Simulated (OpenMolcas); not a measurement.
# Pt⁶⁺ among point charges: CASSCF and CASPT2 levels and susceptibility

How does a field of 6 point charges split the states of Pt⁶⁺, and what χT follows?

Program: OpenMolcas 26.06. Level of theory: state-averaged CASSCF and CASPT2, spin-orbit coupling by RASSI with atomic mean-field integrals. These are calculated values, not measurements, unless marked.

## 1. The system

```
Species                           : Pt⁶⁺ (platinum, Z = 78, 72 electrons)
Basis                             : ANO-RCC-VDZP [7s6p4d2f], 59 functions
Scalar Hamiltonian                : DKH2, point nucleus
Inactive shells                   : 1s 2s 2p 3s 3p 3d 4s 4p 4d 4f 5s 5p
Active space                      : 4 electrons in 5 orbitals (5d)
Some configurations of this space : 5d⁴
Orbitals                          : optimised for each spin and parity, averaged over all roots
```

Outer shells as boxes (Hund's rule):

5d4
```
5d [↑ ][↑ ][↑ ][↑ ][  ]
```

The ion sits among 6 point charges of -1.5 e arranged as a trigonal antiprism (D3d), 2.32 Å from the ion, with a polar angle of 56.4° against the regular 54.74°.

Each step is its own input file, run in one work folder so that later steps find the files of earlier ones. Labels, J, g values, rates, χT and fits are worked out afterwards by a script from the matrices that RASSI stores. The input lists half of the charges; inversion (Group=XYZ) makes the rest.

## 2. One- and two-electron integrals

Contents of a.inp:

```
&GATEWAY
Coord
1

Pt 0.0 0.0 0.0
Basis=ANO-RCC-VDZP
Group=XYZ
NoMove
AngMom=0.0 0.0 0.0
AMFI
XField
3 Angstrom 0
0.000000 1.931877 1.284621 -1.500000
1.673055 -0.965938 1.284621 -1.500000
1.673055 0.965938 -1.284621 -1.500000
&SEWARD
```

Launch:

```
> OMP_NUM_THREADS=1 MOLCAS_MEM=1689 MOLCAS_PROJECT=a pymolcas a.inp > a.log
```

Log:

```text
Basis set label: PT.ANO-RCC...7S6P4D2F.

      Electronic valence basis set:
      ------------------
      Associated Effective Charge  78.000000 au
      Associated Actual Charge     78.000000 au
      Nuclear Model: Point charge

      Shell  nPrim  nBasis  Cartesian Spherical Contaminant
         s      24       7        X
         p      21       6        X
         d      15       4                 X
         f      11       2                 X
                  Relativistic Douglas-Kroll-Hess integrals:
                    - DKH order of Hamiltonian: 2
                    - DKH order of Properties : 0
                  Atomic mean-field integrals
```

## 3. CASSCF: quintets of even parity, 5 roots

Contents of a.inp:

```
&RASSCF
FileOrb=start.orb
Symmetry=1
Spin=5
nActEl=4 0 0
Inactive=15 19
Ras2=5 0
CIRoot=5 5 1
SDav=5
CIMx=300
Iter=120 100
PrWF=0.3
OrbListing=Nothing
MaxOrb=0
>>> COPY $Project.JobIph JOB001
```

start.orb holds the contracted functions of the basis, ordered by shell, or the orbitals of the step before.

Log (excerpt; [...] marks lines left out):

```text
[...]
      Number of active orbitals                  5
[...]
      Spin quantum number                      2.0
[...]
      Active orbitals                            5   0
[...]
      Number of CSFs                             5
      Number of root(s) required                 5
[...]
      Convergence after  7 iterations
[...]
      Natural orbitals and occupation numbers for root  1
      sym 1:   1.000000   0.000000   1.000000   1.000000   1.000000
      Natural orbitals and occupation numbers for root  2
      sym 1:   1.000000  -0.000000   1.000000   1.000000   1.000000
      Natural orbitals and occupation numbers for root  3
      sym 1:   0.000000   1.000000   1.000000   1.000000   1.000000
::    RASSCF root number  1 Total energy: -18399.82848276
::    RASSCF root number  2 Total energy: -18399.82848275
::    RASSCF root number  3 Total energy: -18399.81874596
::    RASSCF root number  4 Total energy: -18399.81874593
::    RASSCF root number  5 Total energy: -18399.81586227
```

## 4. CASSCF: triplets of even parity, 45 roots

Contents of a.inp:

```
&RASSCF
FileOrb=start.orb
Symmetry=1
Spin=3
nActEl=4 0 0
Inactive=15 19
Ras2=5 0
CIRoot=45 45 1
SDav=45
CIMx=300
Iter=120 100
PrWF=0.3
OrbListing=Nothing
MaxOrb=0
>>> COPY $Project.JobIph JOB002
```

Launch:

```
> OMP_NUM_THREADS=1 MOLCAS_MEM=1689 MOLCAS_PROJECT=a pymolcas a.inp > a.log
```

Log (excerpt; [...] marks lines left out):

```text
[...]
      Number of active orbitals                  5
[...]
      Spin quantum number                      1.0
[...]
      Active orbitals                            5   0
[...]
      Number of CSFs                            45
      Number of root(s) required                45
[...]
      Convergence after  7 iterations
[...]
      Natural orbitals and occupation numbers for root  1
      sym 1:   1.550462   0.227828   0.996942   0.996942   0.227827
      Natural orbitals and occupation numbers for root  2
      sym 1:   0.993267   0.192795   0.996145   1.522286   0.295507
      Natural orbitals and occupation numbers for root  3
      sym 1:   1.522273   0.299993   0.988579   1.000218   0.188938
::    RASSCF root number  1 Total energy: -18399.73680117
::    RASSCF root number  2 Total energy: -18399.73591252
::    RASSCF root number  3 Total energy: -18399.73591251
[...]
::    RASSCF root number 27 Total energy: -18399.70226106
::    RASSCF root number 28 Total energy: -18399.69756674
::    RASSCF root number 29 Total energy: -18399.69737945
::    RASSCF root number 30 Total energy: -18399.69737945
```

## 5. Reference wave functions, singlets of even parity, 50 roots

Contents of a.inp:

```
&RASSCF
FileOrb=start.orb
Symmetry=1
Spin=1
nActEl=4 0 0
Inactive=15 19
Ras2=5 0
CIRoot=50 50 1
SDav=50
CIMx=300
Iter=120 100
PrWF=0.3
OrbListing=Nothing
MaxOrb=0
>>> COPY $Project.JobIph JOB003
```

Log (excerpt; [...] marks lines left out):

```text
[...]
      Number of active orbitals                  5
[...]
      Spin quantum number                      0.0
[...]
      Active orbitals                            5   0
[...]
      Number of CSFs                            50
      Number of root(s) required                50
[...]
      Convergence after  6 iterations
[...]
      Natural orbitals and occupation numbers for root  1
      sym 1:   1.427237   1.013392   0.970466   0.255688   0.333217
      Natural orbitals and occupation numbers for root  2
      sym 1:   1.373881   0.881321   1.159845   0.320596   0.264357
      Natural orbitals and occupation numbers for root  3
      sym 1:   0.677984   1.429851   1.429848   0.231158   0.231160
::    RASSCF root number  1 Total energy: -18399.68888006
::    RASSCF root number  2 Total energy: -18399.68888006
::    RASSCF root number  3 Total energy: -18399.68872434
[...]
::    RASSCF root number 27 Total energy: -18399.63176039
::    RASSCF root number 28 Total energy: -18399.63176037
::    RASSCF root number 29 Total energy: -18399.61339434
::    RASSCF root number 30 Total energy: -18399.61222015
```

## 6. State interaction with spin-orbit coupling

Contents of a.inp:

```
&RASSI
NrOfJobIphs=3 5 45 50
1 2 3 4 5
1 2 3 4 5 6 7 8 9 10 11 12 13 14 15 16 17 18 19 20 21 22 23 24 25 26 27
28 29 30 31 32 33 34 35 36 37 38 39 40 41 42 43 44 45
1 2 3 4 5 6 7 8 9 10 11 12 13 14 15 16 17 18 19 20 21 22 23 24 25 26 27
28 29 30 31 32 33 34 35 36 37 38 39 40 41 42 43 44 45 46 47 48 49 50
IphNames
JOB001
JOB002
JOB003
EJob
SpinOrbit
DIPRint=1.0
SOCoupling=1000.0
Subsets=2
Property=9
'ANGMOM' 1 'ANGMOM' 2 'ANGMOM' 3 'MLTPL  1' 1 'MLTPL  1' 2 'MLTPL  1' 3
'AMFI' 1 'AMFI' 2 'AMFI' 3
SOProperty=3
'ANGMOM' 1 'ANGMOM' 2 'ANGMOM' 3
```

Log:

```text
SPIN-FREE ENERGIES:
  (Shifted by EMIN (a.u.) =     -18399.8284827623)

 SF State       Relative EMIN(au)   Rel lowest level(eV)    D:o, cm**(-1)      L_eff

     1             0.0000000000        0.0000000000              0.0000         2.0
     2             0.0000000126        0.0000003428              0.0028         2.0
     3             0.0097367978        0.2649517669           2136.9801         2.0
     4             0.0097368284        0.2649525993           2136.9868         2.0
     5             0.0126204948        0.3434211579           2769.8784         2.0
     6             0.0916815941        2.4947832678          20121.7841         4.7
     7             0.0925702439        2.5189646617          20316.8202         4.7
     8             0.0925702525        2.5189648963          20316.8220         4.7
     9             0.0968579368        2.6356387280          21257.8600         5.0
    10             0.0968579422        2.6356388773          21257.8612         5.0
    11             0.1012638417        2.7555295087          22224.8443         4.7
    12             0.1019789768        2.7749893273          22381.7983         4.6
    13             0.1019789817        2.7749894598          22381.7994         4.6
    14             0.1026635039        2.7936162586          22532.0347         4.4
    15             0.1026635110        2.7936164516          22532.0362         4.4
    16             0.1033556789        2.8124512986          22683.9495         4.2
    17             0.1094615388        2.9786002125          24024.0309         3.4
    18             0.1113638766        3.0303654592          24441.5458         3.1
    19             0.1119716627        3.0469041624          24574.9394         3.5
    20             0.1119716802        3.0469046398          24574.9432         3.5
    21             0.1156038532        3.1457410997          25372.1131         3.4
    22             0.1156603850        3.1472794106          25384.5204         3.4
    23             0.1156603865        3.1472794504          25384.5207         3.4
    24             0.1182325022        3.2172702854          25949.0348         4.0
    25             0.1229708555        3.3462074453          26988.9832         3.8
    26             0.1229708596        3.3462075568          26988.9841         3.8
    27             0.1232047388        3.3525717354          27040.3146         3.6
    28             0.1236470582        3.3646078592          27137.3925         3.8
    29             0.1236470626        3.3646079778          27137.3935         3.8
    30             0.1252337488        3.4077839096          27485.6309         3.2
    31             0.1252337637        3.4077843156          27485.6341         3.2
    32             0.1262217067        3.4346676141          27702.4626         3.1
    33             0.1309160226        3.5624064579          28732.7458         3.9
    34             0.1311033079        3.5675027481          28773.8502         3.9
    35             0.1311033087        3.5675027709          28773.8503         3.9
    51             0.1396027050        3.7987831262          30639.2522         5.9
    52             0.1396027065        3.7987831674          30639.2525         5.9
    53             0.1397584208        3.8030203685          30673.4279         5.7
    54             0.1401060687        3.8124803499          30749.7278         5.6
    55             0.1401060727        3.8124804589          30749.7287         5.6
Eigenvalues of complex Hamiltonian:
   -----------------------------------
  (Shifted by EMIN (a.u.) =     -18399.8284827623)

 SO State       Relative EMIN(au)   Rel lowest level(eV)    D:o, cm**(-1)     J-value

     1            -0.0966990235        0.0000000000              0.0000         0.1
     2            -0.0638758039        0.8931653050           7203.8640         1.0
     3            -0.0618002579        0.9496437903           7659.3937         0.7
     4            -0.0618002451        0.9496441374           7659.3965         0.7
     5            -0.0366096532        1.6351150633          13188.0924         1.6
     6            -0.0366096520        1.6351150973          13188.0927         1.6
     7            -0.0343698913        1.6960620907          13679.6633         2.0
     8            -0.0334122762        1.7221201248          13889.8355         1.4
     9            -0.0334122671        1.7221203719          13889.8375         1.4
    10            -0.0186282128        2.1244149849          17134.5624         2.3
    11            -0.0145882530        2.2343478899          18021.2311         1.5
    12            -0.0145304892        2.2359197236          18033.9088         2.8
    13            -0.0145304853        2.2359198297          18033.9096         2.8
    14            -0.0121753893        2.3000052572          18550.7935         2.5
    15            -0.0121753862        2.3000053424          18550.7941         2.5
    16            -0.0115431639        2.3172089876          18689.5509         2.2
    17            -0.0039138961        2.5248119403          20363.9816         1.8
    18            -0.0039138950        2.5248119706          20363.9819         1.8
    19            -0.0037065117        2.5304551554          20409.4972         2.9
    20            -0.0033723751        2.5395474768          20482.8318         2.8
    21            -0.0021659893        2.5723749070          20747.6028         3.5
    22            -0.0021659871        2.5723749674          20747.6033         3.5
    23            -0.0017765460        2.5829721996          20833.0758         3.9
    24            -0.0016438874        2.5865820238          20862.1910         3.8
    25            -0.0016438829        2.5865821462          20862.1919         3.8
    26             0.0323709782        3.5121736693          28327.5910         1.4
    27             0.0409738791        3.7462705291          30215.7096         3.1
    28             0.0409738802        3.7462705589          30215.7098         3.1
    29             0.0410768837        3.7490734262          30238.3164         3.7
    30             0.0427959942        3.7958528047          30615.6176         3.2
    31             0.0427959973        3.7958528915          30615.6183         3.2
    32             0.0445016760        3.8422667720          30989.9715         3.0
    33             0.0445016811        3.8422669118          30989.9726         3.0
    34             0.0447086432        3.8478986366          31035.3955         2.9
    35             0.0497709409        3.9856507741          32146.4414         2.7
    36             0.0629209234        4.3434800263          35032.5290         2.6
    37             0.0629209250        4.3434800698          35032.5293         2.6
    38             0.0631134209        4.3487181506          35074.7773         2.4
    39             0.0688730475        4.5054455750          36338.8692         2.8
    40             0.0688730520        4.5054456977          36338.8702         2.8
    41             0.0694874288        4.5221637431          36473.7104         1.6
Weights of the five most important spin-orbit-free states for each spin-orbit state.

 SO State  Total energy (au)           Spin-free states, spin, and weights
 -------------------------------------------------------------------------------------------------------
    1        -0.096699       1 2.0  0.1393    2 2.0  0.1393    3 2.0  0.1098    4 2.0  0.1098    5 2.0  0.0996
    2        -0.063876       1 2.0  0.2427    2 2.0  0.2427    3 2.0  0.1703    4 2.0  0.1703   20 1.0  0.0302
    3        -0.061800       2 2.0  0.2557    5 2.0  0.1967    3 2.0  0.1889    1 2.0  0.1042    4 2.0  0.0767
    4        -0.061800       1 2.0  0.2557    5 2.0  0.1967    4 2.0  0.1889    2 2.0  0.1042    3 2.0  0.0767
    5        -0.036610       1 2.0  0.3018    2 2.0  0.2926    4 2.0  0.1453    5 2.0  0.0908    3 2.0  0.0629
    6        -0.036610       2 2.0  0.3018    1 2.0  0.2926    3 2.0  0.1453    5 2.0  0.0908    4 2.0  0.0629
    7        -0.034370       2 2.0  0.2489    1 2.0  0.2489    5 2.0  0.2016    3 2.0  0.0985    4 2.0  0.0985
    8        -0.033412       1 2.0  0.3311    4 2.0  0.2124    3 2.0  0.1717    5 2.0  0.1173    2 2.0  0.0653
    9        -0.033412       2 2.0  0.3311    3 2.0  0.2124    4 2.0  0.1717    5 2.0  0.1173    1 2.0  0.0653
   10        -0.018628       2 2.0  0.4173    1 2.0  0.4173   21 1.0  0.0216   40 1.0  0.0181   39 1.0  0.0181
   11        -0.014588       4 2.0  0.2303    3 2.0  0.2303    1 2.0  0.1664    2 2.0  0.1664    5 2.0  0.0353
   12        -0.014530       2 2.0  0.2566    5 2.0  0.1871    3 2.0  0.1623    4 2.0  0.1136    1 2.0  0.0934
```

These steps: 24 s of run time, 1 thread of Arm Neoverse V1, shared host.

Spin-free states, with their symmetry labels:

```tsv
state	degeneracy	E (cm-1)	free-ion L (%)
5E	2	0	D (100)
5E	2	2137	D (100)
5A1	1	2770	D (100)
3A2	1	20122	H (83)
3E	2	20317	H (84)
3E	2	21258	H (98)
3A1	1	22225	H (82)
3E	2	22382	H (79)
3E	2	22532	H (74)
3A2	1	22684	H (71)
3A2	1	24024	P (32)
3A2	1	24442	F (93)
3E	2	24575	H (36)
3A1	1	25372	F (76)
3E	2	25385	F (79)
3A1	1	25949	G (96)
3E	2	26989	G (76)
3A2	1	27040	G (53)
3E	2	27137	G (63)
3E	2	27486	G (38)
3A2	1	27702	P (37)
3A1	1	28733	G (91)
3E	2	28774	G (92)
1E	2	30639	I (92)
```

With spin-orbit coupling:

```
E (cm-1)  Degeneracy  Label  2S+1               g
     0.0           1     A1     5                
    7204           1     A2     5                
    7659           2      E     5  0.00 0.00 2.82
   13188           2      E     5  0.00 0.00 0.40
   13680           1     A1     5                
   13890           2      E     5  0.00 0.00 2.42
   17135           1     A2     5                
   18021           1     A1     5                
   18034           2      E     5  0.00 0.00 0.89
   18551           2      E     5  0.00 0.00 3.81
   18690           1     A2     5                
   20364           2      E     5  0.00 0.00 9.95
   20409           1     A1     5                
   20483           1     A2     5                
   20748           2      E     5  0.00 0.00 4.78
   20833           1     A1     5                
   20862           2      E     5  0.00 0.00 2.22
   28328           1     A1     3                
   30216           2      E     3  0.00 0.00 4.11
   30238           1     A1     3                
   30616           2      E     3  0.00 0.00 1.57
   30990           2      E     3  0.00 0.00 3.44
   31035           1     A2     3                
   32146           1     A1     3
```

The table of states holds 24 of 67 computed; the rest, higher up, is left out. Principal g values are given for doublets only; a zero marks a field direction without first-order Zeeman splitting.

Powder χT (cm³ K/mol): 0.00 at 2 K, 0.00 at 5 K, 0.00 at 10 K, 0.00 at 20 K, 0.01 at 50 K, 0.01 at 100 K, 0.02 at 150 K, 0.02 at 200 K, 0.03 at 250 K, 0.03 at 300 K.

Orbitals of the lowest block (energies include the constant potential of the surroundings):

```tsv
shell	space	energy (hartree)	mean occupation	⟨r²⟩ (bohr²)
1s	inactive	-2891.3782	2.000	0.000375
2s	inactive	-514.7886	2.000	0.00612
2p	inactive	-448.5546	6.000	0.00512
3s	inactive	-124.2730	2.000	0.0398
3p	inactive	-104.5251	6.000	0.0407
3d	inactive	-82.0185	10.000	0.0340
4s	inactive	-28.9080	2.000	0.195
4p	inactive	-22.2794	6.000	0.220
4d	inactive	-13.8469	10.000	0.253
4f	inactive	-4.4868	14.000	0.314
5s	inactive	-5.4446	2.000	1.03
5p	inactive	-3.5195	6.000	1.28
5d	RAS2		4.000	2.02
```

(Part 1 of 2 ends here.)
